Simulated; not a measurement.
# AsP: a listed cell, distorted in several ways

A set of self-consistent runs on AsP under moves of single atoms, further strains and shifts, distortions that keep the symmetry, other functionals, to map its energy surface near the listed cell.

Program: an electronic-structure code. Level of theory: DFT PBE, scalar-relativistic, plane waves, PAW. These are calculated values, not measurements.

## 1. The structure to begin with

The structure is trigonal, space group R3m (No. 160). The conventional cell has a = 3.685 Å, b = 3.685 Å, c = 9.979 Å, α = 90.00°, β = 90.00°, γ = 120.00°. P (site symmetry 3m) is surrounded by 3 As at 2.45 Å. As (site symmetry 3m) is surrounded by 3 P at 2.45 Å.

Coordinates:

```xyz
2
Lattice="1.8426 1.0638 3.3263 -1.8426 1.0638 3.3263 0.0000 -2.1277 3.3263" Properties=species:S:1:pos:R:3 pbc="T T T"
P     0.0000    0.0000    7.7089
As    0.0000    0.0000    2.2700
```

The structure comes from the Materials Project (structure only).

## 2. A change within the space group

The change: strain xx, yy, zz, yz, xz, xy = -1.9, -1.9, +1.1, +0.0, +0.0, +0.0 %; atoms moved by 0.15 Å root mean square, at most 0.15 Å.

input.yaml reads:

```yaml
crystal:
  lattice:
    - [1.8071062664, 1.0433332893, 3.3619322915]
    - [-1.8071062664, 1.0433332893, 3.3619322915]
    - [0.0, -2.0866665787, 3.3619322915]
  atoms:
    - { symbol: P, position: [0.7875548316, 0.7875548316, 0.7875548316] }
    - { symbol: As, position: [0.2124451684, 0.2124451684, 0.2124451684] }
basis:
  ecutwfc: 420
kpoints:
  mp_grid: { grid: [15, 15, 15] }
hamiltonian:
  xc: pbe
scf:
  occupations: { method: gaussian, width: 0.1 }
output:
  forces: true
  stress: true
  eigenvalues: true
```

The program printed, shortened:

```text
Warning: RAYON_NUM_THREADS=1 ignored (pool sized by the plan → 1); use --threads N
[...]
Pseudopotentials: kind: paw
Pseudopotential: P, paw, valence charge 5, recommended cutoff 420 eV (normal), P.paw
Pseudopotential: As, paw, valence charge 15, recommended cutoff 420 eV (normal), As.paw
Functional definition: PBE
[...]
Crystal: 2 atoms, lattice volume = 38.032 Å³
Basis set: ecut = 420 eV, 725 PW (Γ), exchange–correlation on 54×54×54 points (8 copies of the dense FFT grid, shifted against one another)
Bands: 14, of which v1, the nominal top of the filled ones, is band 10 counted from 1 (9 counted from 0)
Symmetry: 6 space group operations
Space group: R3m (ITA 160), of the structure as read, at distance tolerance 3.4e-5 Å
k-points: 344 of 3375 (time reversal used)
[...]
SCF iter   1: F=—  HF=-5611.217320 eV  |F-HF|=—  |Δ(HF+E_count)|=         —  Δρ=2.72e-3  dr2=2.94e-3  ethr=1.77e-3  ⟨swp⟩=5.6  Hψ=29137  notcnv=0
[...]
SCF iter   7: F=-5611.215998 eV  HF=-5611.215998 eV  |F-HF|=3.51e-9  |Δ(HF+E_count)|=   8.89e-8  Δρ=5.98e-6  dr2=1.83e-8  ethr=5.00e-10  ⟨swp⟩=6.8  Hψ=24556  notcnv=0
[...]
SCF converged after 7 iterations
Free energy (F): -5611.215998 eV
[...]
E sigma→0 (E₀):  -5611.214884 eV
Entropy (-TS):   -0.002230 eV (-1.115 meV/atom)
Fermi energy:    10.368660 eV
[...]
--- Forces (eV/Å), atoms counted from 1 ---
  atom   1  P      0.00000000     0.00000000    -2.87989208
  atom   2  As     0.00000000    -0.00000000     2.87987812
[...]
--- Stress (GPa, compression-positive) ---
       14.000768       0.000000      -0.000000
        0.000000      14.000768       0.000000
       -0.000000       0.000000       9.604681
  P = ⅓ Tr σ = 12.5354 GPa (125.354 kbar)
--- Band table (eV; the first three rows and the last of 344) ---
  k-point 0: bands = ["-26.2741", "-26.2741", "-26.2105", "-26.2105", "-26.1922", "-5.7743", "5.8518", "7.1045", "7.1045", "8.5812", "10.4202", "12.5443", "12.5443", "17.3976"]
[...]
```

Run time: 15 s. Hardware: 1 thread of an Arm CPU, shared host; peak memory 0.48 GiB.

## 3. One atom moved

Against the listed cell: atom 2 (As) moved by 0.09 Å.

input.yaml reads:

```yaml
crystal:
  lattice:
    - [1.8426322155, 1.0638442056, 3.3262746275]
    - [-1.8426322155, 1.0638442056, 3.3262746275]
    - [0.0, -2.1276884113, 3.3262746275]
  atoms:
    - { symbol: P, position: [0.772523, 0.772523, 0.772523] }
    - { symbol: As, position: [0.236496099, 0.236496099, 0.2364960989] }
basis:
  ecutwfc: 420
kpoints:
  mp_grid: { grid: [15, 15, 15] }
hamiltonian:
  xc: pbe
scf:
  occupations: { method: gaussian, width: 0.1 }
output:
  forces: true
  stress: true
  eigenvalues: true
  populations: true
```

The program printed, shortened:

```text
Warning: RAYON_NUM_THREADS=1 ignored (pool sized by the plan → 1); use --threads N
[...]
[... 4 set-up lines as earlier in the session ...]
[...]
Crystal: 2 atoms, lattice volume = 39.122 Å³
Basis set: ecut = 420 eV, 773 PW (Γ), exchange–correlation on 54×54×54 points (8 copies of the dense FFT grid, shifted against one another)
Bands: 14, of which v1, the nominal top of the filled ones, is band 10 counted from 1 (9 counted from 0)
[... 2 set-up lines as earlier in the session ...]
k-points: 344 of 3375 (time reversal used)
[...]
SCF converged after 7 iterations
Free energy (F): -5611.653858 eV
[...]
E sigma→0 (E₀):  -5611.653338 eV
Entropy (-TS):   -0.001040 eV (-0.520 meV/atom)
Fermi energy:    9.893065 eV
[...]
--- Forces (eV/Å), atoms counted from 1 ---
  atom   1  P      0.00000000    -0.00000000     0.67685600
  atom   2  As     0.00000000     0.00000000    -0.67685201
[...]
--- Stress (GPa, compression-positive) ---
       -2.076126       0.000000      -0.000000
        0.000000      -2.076126       0.000000
       -0.000000       0.000000      -3.200663
  P = ⅓ Tr σ = -2.4510 GPa (-24.510 kbar)
--- Band table (eV; the first three rows and the last of 344) ---
  k-point 0: bands = ["-26.6039", "-26.6039", "-26.5846", "-26.5846", "-26.5786", "-5.2225", "4.8593", "7.1428", "7.7487", "7.7487", "12.0179", "12.9104", "12.9104", "16.0192"]
[...]
--- Löwdin populations: 2 sites ---
  site symbol       q [e]
     0      P      5.0357
     1     As     14.8716
  spilling = 0.004638 (of n_electrons = 20.000000)
```

Wall time 19 s (1 thread of an Arm CPU, shared host); peak memory 0.47 GiB.

Site by site:

| atom | Löwdin electrons |
| --- | --- |
| P1 | 5.04 |
| As2 | 14.87 |

Sizes of the forces (eV/Å): P1 0.68, As2 0.68.

## 4. A distortion that keeps the symmetry

The change: strain xx, yy, zz, yz, xz, xy = -0.7, -0.7, -6.7, +0.0, +0.0, +0.0 %; atoms moved by 0.25 Å root mean square, at most 0.25 Å.

input.yaml reads:

```yaml
crystal:
  lattice:
    - [1.8298074953, 1.0564398499, 3.1035472784]
    - [-1.8298074953, 1.0564398499, 3.1035472784]
    - [0.0, -2.1128797, 3.1035472784]
  atoms:
    - { symbol: P, position: [0.7975760526, 0.7975760526, 0.7975760526] }
    - { symbol: As, position: [0.2024239474, 0.2024239474, 0.2024239474] }
basis:
  ecutwfc: 420
kpoints:
  mp_grid: { grid: [15, 15, 15] }
hamiltonian:
  xc: pbe
scf:
  occupations: { method: gaussian, width: 0.1 }
output:
  forces: true
  stress: true
  eigenvalues: true
```

The program printed, shortened:

```text
Warning: RAYON_NUM_THREADS=1 ignored (pool sized by the plan → 1); use --threads N
[...]
[... 4 set-up lines as earlier in the session ...]
[...]
Crystal: 2 atoms, lattice volume = 35.996 Å³
Basis set: ecut = 420 eV, 701 PW (Γ), exchange–correlation on 54×54×54 points (8 copies of the dense FFT grid, shifted against one another)
Bands: 14, of which v1, the nominal top of the filled ones, is band 10 counted from 1 (9 counted from 0)
[... 1 set-up line as earlier in the session ...]
Space group: R3m (ITA 160), of the structure as read, at distance tolerance 3.3e-5 Å
k-points: 344 of 3375 (time reversal used)
[...]
SCF iter   1: F=—  HF=-5610.504999 eV  |F-HF|=—  |Δ(HF+E_count)|=         —  Δρ=3.09e-3  dr2=3.14e-3  ethr=1.77e-3  ⟨swp⟩=5.5  Hψ=29378  notcnv=0
[...]
SCF iter   7: F=-5610.503582 eV  HF=-5610.503582 eV  |F-HF|=1.68e-10  |Δ(HF+E_count)|=   3.41e-8  Δρ=6.12e-6  dr2=1.53e-8  ethr=5.00e-10  ⟨swp⟩=6.7  Hψ=24739  notcnv=0
[...]
SCF converged after 7 iterations
Free energy (F): -5610.503582 eV
[...]
E sigma→0 (E₀):  -5610.501945 eV
Entropy (-TS):   -0.003274 eV (-1.637 meV/atom)
Fermi energy:    10.884676 eV
[...]
--- Forces (eV/Å), atoms counted from 1 ---
  atom   1  P     -0.00000000     0.00000000    -3.34064421
  atom   2  As     0.00000000    -0.00000000     3.34063018
[...]
--- Stress (GPa, compression-positive) ---
       25.142475       0.000000       0.000000
        0.000000      25.142475       0.000000
        0.000000       0.000000      10.134422
  P = ⅓ Tr σ = 20.1398 GPa (201.398 kbar)
--- Band table (eV; the first three rows and the last of 344) ---
  k-point 0: bands = ["-25.6371", "-25.6371", "-25.5495", "-25.5495", "-25.5316", "-5.4866", "7.1346", "7.1346", "7.4567", "10.5336", "10.9554", "13.0031", "13.0031", "18.2283"]
[...]
```

It took 14 s on 1 thread of an Arm CPU, shared host; peak memory 0.47 GiB.

## 5. Functional and cell changed: r2SCAN

What differs from the listed cell: strain xx, yy, zz, yz, xz, xy = +4.4, +4.4, +4.4, +0.0, +0.0, +0.0 %.

input.yaml reads:

```yaml
crystal:
  lattice:
    - [1.9239291488, 1.110781012, 3.4730298641]
    - [-1.9239291488, 1.110781012, 3.4730298641]
    - [0.0, -2.221562024, 3.4730298641]
  atoms:
    - { symbol: P, position: [0.772523, 0.772523, 0.772523] }
    - { symbol: As, position: [0.227477, 0.227477, 0.227477] }
basis:
  ecutwfc: 500
kpoints:
  mp_grid: { grid: [15, 15, 15] }
hamiltonian:
  xc: r2scan
scf:
  occupations: { method: gaussian, width: 0.1 }
output:
  forces: true
  stress: true
  eigenvalues: true
```

The program printed, shortened:

```text
Warning: RAYON_NUM_THREADS=1 ignored (pool sized by the plan → 1); use --threads N
[...]
[... 1 set-up line as earlier in the session ...]
Pseudopotential: P, paw, valence charge 5, recommended cutoff 500 eV (meta_gga), P.paw
Pseudopotential: As, paw, valence charge 15, recommended cutoff 500 eV (meta_gga), As.paw
Functional definition: r2SCAN
[...]
Crystal: 2 atoms, lattice volume = 44.533 Å³
Basis set: ecut = 500 eV, 1129 PW (Γ), exchange–correlation on 128×128×128 points (64 copies of the dense FFT grid, shifted against one another)
Bands: 14, of which v1, the nominal top of the filled ones, is band 10 counted from 1 (9 counted from 0)
[... 1 set-up line as earlier in the session ...]
Space group: R3m (ITA 160), of the structure as read, at distance tolerance 3.5e-5 Å
k-points: 344 of 3375 (time reversal used)
[...]
SCF iter   1: F=—  HF=-5623.339577 eV  |F-HF|=—  |Δ(HF+E_count)|=         —  Δρ=5.74e-3  dr2=2.31e-2  dr2_τ=3.09e-3  ethr=1.77e-3  ⟨swp⟩=5.8  Hψ=28185  notcnv=0
[...]
SCF iter   7: F=-5623.338967 eV  HF=-5623.338967 eV  |F-HF|=3.34e-9  |Δ(HF+E_count)|=   1.43e-7  Δρ=3.55e-6  dr2=4.75e-9  dr2_τ=7.61e-11  ethr=5.00e-10  ⟨swp⟩=7.0  Hψ=23055  notcnv=0
[...]
SCF converged after 7 iterations
Free energy (F): -5623.338967 eV
[...]
E sigma→0 (E₀):  -5623.338776 eV
Entropy (-TS):   -0.000381 eV (-0.191 meV/atom)
Fermi energy:    7.926805 eV
[...]
--- Forces (eV/Å), atoms counted from 1 ---
  atom   1  P      0.00000000    -0.00000000     0.89427421
  atom   2  As    -0.00000000     0.00000000    -0.89428033
[...]
--- Stress (GPa, compression-positive) ---
      -11.052054      -0.000000      -0.000000
       -0.000000     -11.052054      -0.000000
       -0.000000       0.000000      -6.227441
  P = ⅓ Tr σ = -9.4438 GPa (-94.438 kbar)
--- Band table (eV; the first three rows and the last of 344) ---
  k-point 0: bands = ["-29.2483", "-29.2483", "-29.2202", "-29.2202", "-29.2097", "-6.8704", "2.1727", "5.6277", "5.6781", "5.6781", "9.6445", "10.7053", "10.7053", "14.7704"]
[...]
```

It took 35 s on 1 thread of an Arm CPU, shared host; peak memory 0.71 GiB.

(Part 1 of 2 ends here.)
